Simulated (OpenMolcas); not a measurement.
# Au⁵⁺ among point charges: CASSCF and CASPT2 levels and susceptibility, part 2 of 2

How does a field of 4 point charges split the states of Au⁵⁺, and what χT follows?

OpenMolcas 26.06; ANO-RCC-VDZP, DKH2, active space 6 electrons in 5 orbitals (5d), orbitals: per spin and parity. Surroundings: 4 point charges of -1.25 e arranged as a tetrahedron (Td), 2.26 Å from the ion. Earlier steps stand in the parts before.

## 7. CASPT2: IPEA 0.25, imaginary shift 0.1 (closed shells correlated: 4f 5s 5p)

a.inp

```
>>> COPY JOB001 $Project.JobIph
&CASPT2
Multistate=5 1 2 3 4 5
NoMult
Frozen=23
IPEA=0.25
Imaginary=0.1
MaxIter=60
WThr=0.0 0.3 0.05
PrWF=0.5
NoMix
>>> COPY JOB002 $Project.JobIph
&CASPT2
Multistate=45 1 2 3 4 5 6 7 8 9 10 11 12 13 14 15 16 17 18 19 20 21 22
23 24 25 26 27 28 29 30 31 32 33 34 35 36 37 38 39 40 41 42 43 44 45
NoMult
Frozen=23
IPEA=0.25
Imaginary=0.1
MaxIter=60
WThr=0.0 0.3 0.05
PrWF=0.5
NoMix
>>> COPY JOB003 $Project.JobIph
&CASPT2
Multistate=50 1 2 3 4 5 6 7 8 9 10 11 12 13 14 15 16 17 18 19 20 21 22
23 24 25 26 27 28 29 30 31 32 33 34 35 36 37 38 39 40 41 42 43 44 45 46
47 48 49 50
NoMult
Frozen=23
IPEA=0.25
Imaginary=0.1
MaxIter=60
WThr=0.0 0.3 0.05
PrWF=0.5
NoMix
```

Log:

```text
Orbital specifications:
      -----------------------

      Symmetry species                           1
                                                 a
      Frozen orbitals                           23
      Inactive orbitals                         11
      Active orbitals                            5
      Secondary orbitals                        20
      Deleted orbitals                           0
      Number of basis functions                 59
Type of calculation                        SS-CASPT2
      Fock operator                              state-specific
      IPEA shift                                 0.25
      Real shift                                 0.00
      Imaginary shift                            0.10
      The input orbitals will be transformed to quasi-canonical
Reference energy:      -18993.5162584770
      E2 (Non-variational):      -0.2110701094
      Shift correction:          -0.0000750170
      E2 (Variational):          -0.2111451265
      Total energy:          -18993.7274036035
      Residual norm:              0.0000006197
      Reference weight:           0.96381
      Contributions to the CASPT2 correlation energy
      Active & Virtual Only:         -0.0574910129
      One Inactive Excited:          -0.0943500045
      Two Inactive Excited:          -0.0592290920
Reference energy:      -18993.5162584770
      E2 (Non-variational):      -0.2110973395
      Shift correction:          -0.0000758191
      E2 (Variational):          -0.2111731587
      Total energy:          -18993.7274316357
      Residual norm:              0.0000006416
      Reference weight:           0.96376
      Contributions to the CASPT2 correlation energy
      Active & Virtual Only:         -0.0575189730
      One Inactive Excited:          -0.0943493398
      Two Inactive Excited:          -0.0592290267
::    CASPT2 Root  1     Total energy: -18993.72740360
::    CASPT2 Root  2     Total energy: -18993.72743164
::    CASPT2 Root  3     Total energy: -18993.72320361
::    CASPT2 Root  4     Total energy: -18993.72319199
::    CASPT2 Root  5     Total energy: -18993.72271355
Orbital specifications:
      -----------------------

      Symmetry species                           1
                                                 a
      Frozen orbitals                           23
      Inactive orbitals                         11
      Active orbitals                            5
      Secondary orbitals                        20
      Deleted orbitals                           0
      Number of basis functions                 59
Type of calculation                        SS-CASPT2
      Fock operator                              state-specific
      IPEA shift                                 0.25
      Real shift                                 0.00
      Imaginary shift                            0.10
      The input orbitals will be transformed to quasi-canonical
Reference energy:      -18993.4221007577
      E2 (Non-variational):      -0.2135409421
      Shift correction:          -0.0000738673
      E2 (Variational):          -0.2136148094
      Total energy:          -18993.6357155671
      Residual norm:              0.0000002589
      Reference weight:           0.96353
      Contributions to the CASPT2 correlation energy
      Active & Virtual Only:         -0.0561713707
      One Inactive Excited:          -0.1004057955
      Two Inactive Excited:          -0.0569637759
Reference energy:      -18993.4221007577
      E2 (Non-variational):      -0.2135300699
      Shift correction:          -0.0000740370
      E2 (Variational):          -0.2136041069
      Total energy:          -18993.6357048646
      Residual norm:              0.0000002600
      Reference weight:           0.96352
      Contributions to the CASPT2 correlation energy
      Active & Virtual Only:         -0.0561814314
      One Inactive Excited:          -0.1003954974
      Two Inactive Excited:          -0.0569531411
::    CASPT2 Root  1     Total energy: -18993.63571557
::    CASPT2 Root  2     Total energy: -18993.63570486
::    CASPT2 Root  3     Total energy: -18993.63571514
::    CASPT2 Root  4     Total energy: -18993.63482233
::    CASPT2 Root  5     Total energy: -18993.63503018
::    CASPT2 Root  6     Total energy: -18993.63243273
::    CASPT2 Root  7     Total energy: -18993.63244498
::    CASPT2 Root  8     Total energy: -18993.63241510
::    CASPT2 Root  9     Total energy: -18993.63177080
::    CASPT2 Root 10     Total energy: -18993.63174809
::    CASPT2 Root 11     Total energy: -18993.63174569
::    CASPT2 Root 12     Total energy: -18993.63091817
::    CASPT2 Root 13     Total energy: -18993.63095291
::    CASPT2 Root 14     Total energy: -18993.63092237
::    CASPT2 Root 15     Total energy: -18993.62678197
::    CASPT2 Root 16     Total energy: -18993.62506854
::    CASPT2 Root 17     Total energy: -18993.62509506
::    CASPT2 Root 18     Total energy: -18993.62510043
::    CASPT2 Root 19     Total energy: -18993.62169681
::    CASPT2 Root 20     Total energy: -18993.62173476
::    CASPT2 Root 21     Total energy: -18993.62139559
::    CASPT2 Root 22     Total energy: -18993.61648532
::    CASPT2 Root 23     Total energy: -18993.61451440
::    CASPT2 Root 24     Total energy: -18993.61457042
::    CASPT2 Root 25     Total energy: -18993.61456715
::    CASPT2 Root 26     Total energy: -18993.61400534
::    CASPT2 Root 27     Total energy: -18993.61396477
::    CASPT2 Root 28     Total energy: -18993.61096850
::    CASPT2 Root 29     Total energy: -18993.61095867
::    CASPT2 Root 30     Total energy: -18993.61099909
Orbital specifications:
      -----------------------

      Symmetry species                           1
                                                 a
      Frozen orbitals                           23
      Inactive orbitals                         11
      Active orbitals                            5
      Secondary orbitals                        20
      Deleted orbitals                           0
      Number of basis functions                 59
Type of calculation                        SS-CASPT2
      Fock operator                              state-specific
      IPEA shift                                 0.25
      Real shift                                 0.00
      Imaginary shift                            0.10
      The input orbitals will be transformed to quasi-canonical
Reference energy:      -18993.3753094852
      E2 (Non-variational):      -0.2148562924
      Shift correction:          -0.0000754867
      E2 (Variational):          -0.2149317790
      Total energy:          -18993.5902412642
      Residual norm:              0.0000001895
      Reference weight:           0.96311
      Contributions to the CASPT2 correlation energy
      Active & Virtual Only:         -0.0556088182
      One Inactive Excited:          -0.1036671876
      Two Inactive Excited:          -0.0555802865
Reference energy:      -18993.3753094852
      E2 (Non-variational):      -0.2146738537
      Shift correction:          -0.0000753549
      E2 (Variational):          -0.2147492086
      Total energy:          -18993.5900586938
      Residual norm:              0.0000001912
      Reference weight:           0.96317
      Contributions to the CASPT2 correlation energy
      Active & Virtual Only:         -0.0555605986
      One Inactive Excited:          -0.1035584898
      Two Inactive Excited:          -0.0555547652
::    CASPT2 Root  1     Total energy: -18993.59024126
::    CASPT2 Root  2     Total energy: -18993.59005869
::    CASPT2 Root  3     Total energy: -18993.59008979
::    CASPT2 Root  4     Total energy: -18993.58986355
::    CASPT2 Root  5     Total energy: -18993.58980754
::    CASPT2 Root  6     Total energy: -18993.58903286
::    CASPT2 Root  7     Total energy: -18993.58638025
::    CASPT2 Root  8     Total energy: -18993.58640299
::    CASPT2 Root  9     Total energy: -18993.58638257
::    CASPT2 Root 10     Total energy: -18993.58661793
::    CASPT2 Root 11     Total energy: -18993.58653888
::    CASPT2 Root 12     Total energy: -18993.58654890
::    CASPT2 Root 13     Total energy: -18993.58668108
::    CASPT2 Root 14     Total energy: -18993.58659889
::    CASPT2 Root 15     Total energy: -18993.58666375
::    CASPT2 Root 16     Total energy: -18993.58665585
::    CASPT2 Root 17     Total energy: -18993.58194466
::    CASPT2 Root 18     Total energy: -18993.58192405
::    CASPT2 Root 19     Total energy: -18993.57932477
::    CASPT2 Root 20     Total energy: -18993.57930294
::    CASPT2 Root 21     Total energy: -18993.57930587
::    CASPT2 Root 22     Total energy: -18993.57657710
::    CASPT2 Root 23     Total energy: -18993.56564698
::    CASPT2 Root 24     Total energy: -18993.56178767
::    CASPT2 Root 25     Total energy: -18993.56161253
::    CASPT2 Root 26     Total energy: -18993.55666718
::    CASPT2 Root 27     Total energy: -18993.55667218
::    CASPT2 Root 28     Total energy: -18993.55665291
::    CASPT2 Root 29     Total energy: -18993.53199899
::    CASPT2 Root 30     Total energy: -18993.53211868
```

This run took 21 s in all on 1 thread, shared host.

SS-CASPT2: lowest energy less the reference's lowest, -0.2112 hartree; reference weights 0.955 to 0.964.

States without spin-orbit coupling:

```tsv
state	degeneracy	E (cm-1)	free-ion L (%)
5E	2	0	D (100)
5T2	3	962	D (100)
3T1	3	20127	H (96)
3E	2	20300	H (100)
3T2	3	20847	H (98)
3T1	3	20996	H (95)
3T1	3	21176	P (70)
3A2	1	22087	F (100)
3T2	3	22459	F (96)
3T1	3	23222	F (75)
3A1	1	24347	G (100)
3T1	3	24771	G (95)
3E	2	24896	G (99)
3T2	3	25556	G (98)
1E	2	30127	I (98)
1T2	3	30177	I (97)
1A2	1	30372	I (100)
3E	2	30424	D (100)
1A1	1	30888	I (85)
1T2	3	30897	G (89)
3T2	3	30901	D (100)
1T1	3	30913	I (89)
1T2	3	30952	I (93)
1E	2	31930	G (98)
```

With spin-orbit coupling:

```tsv
E (cm-1)	Degeneracy	Label	2S+1
0	1	A1	5
17	3	T1	5
21	2	E	5
77	3	T2	5
7250	2	E	5
7530	3	T2	5
9970	1	A2	5
10450	3	T2	5
10740	3	T1	5
14100	1	A1	5
14500	3	T1	5
19860	3	T2	3
20350	2	E	3
20550	3	T1	3
20800	1	A1	3
26320	3	T1	3
26340	2	E	3
26360	3	T1	3
26380	3	T2	3
26510	1	A1	3
26560	3	T1	3
26610	3	T2	3
26860	1	A2	3
26890	3	T2	3
```

Powder χT (cm³ K/mol): 0.82 at 2 K, 2.04 at 5 K, 3.56 at 10 K, 4.43 at 20 K, 4.88 at 50 K, 5.01 at 100 K, 5.05 at 150 K, 5.06 at 200 K, 5.07 at 250 K, 5.07 at 300 K.

## 8. The methods side by side

A. CASSCF
B. SS-CASPT2, IPEA 0.25, imaginary shift 0.1 (closed shells correlated: 4f 5s 5p)

```tsv
method	ground state	first state of that spin (cm-1)	first gap with spin-orbit (cm-1)	χT at 300 K
A	5E	5T2 998.6	38.1	5.12
B	5E	5T2 961.6	17.4	5.07
```

## 9. Outcome

This closing draws on all 2 parts.

| quantity | value |
| --- | --- |
| method | SS-CASPT2, IPEA 0.25, imaginary shift 0.1 (closed shells correlated: 4f 5s 5p) |
| spin-free ground state | 5E, 2-fold in its orbital part |
| first state of the same spin within the active space | 5T2 at 962 cm⁻¹ |
| lowest level | 1-fold A1 |
| next level | 17.4 cm⁻¹ |
| χT at 300 K | 5.07 cm³ K/mol |
| effective moment at 300 K | 6.37 μB |

Cost by method:

```tsv
method	time of its own steps	time with the reference
A. CASSCF	29 s	29 s
B. SS-CASPT2, IPEA 0.25, imaginary shift 0.1, +4f 5s 5p	21 s	50 s
```

Times are of one thread on a shared host.

What this shows: The spin-free ground state (5E) comes to 100 % from free-ion D terms and keeps the highest spin of the shell. χT at 300 K is 5.07, against 3.01 cm³ K/mol for the spin alone, so orbital moment adds to it. An active space of the d shell alone favours high spin; real ions in strong fields can be low spin. CASPT2 does not keep the components of a term degenerate, and the means are used. An orbital doublet at a regular site is open to a Jahn-Teller distortion, which this geometry leaves out. The field of point charges can differ much from that of real complexes. Point charges carry no covalency, so the field is a model and not that of real ligands.
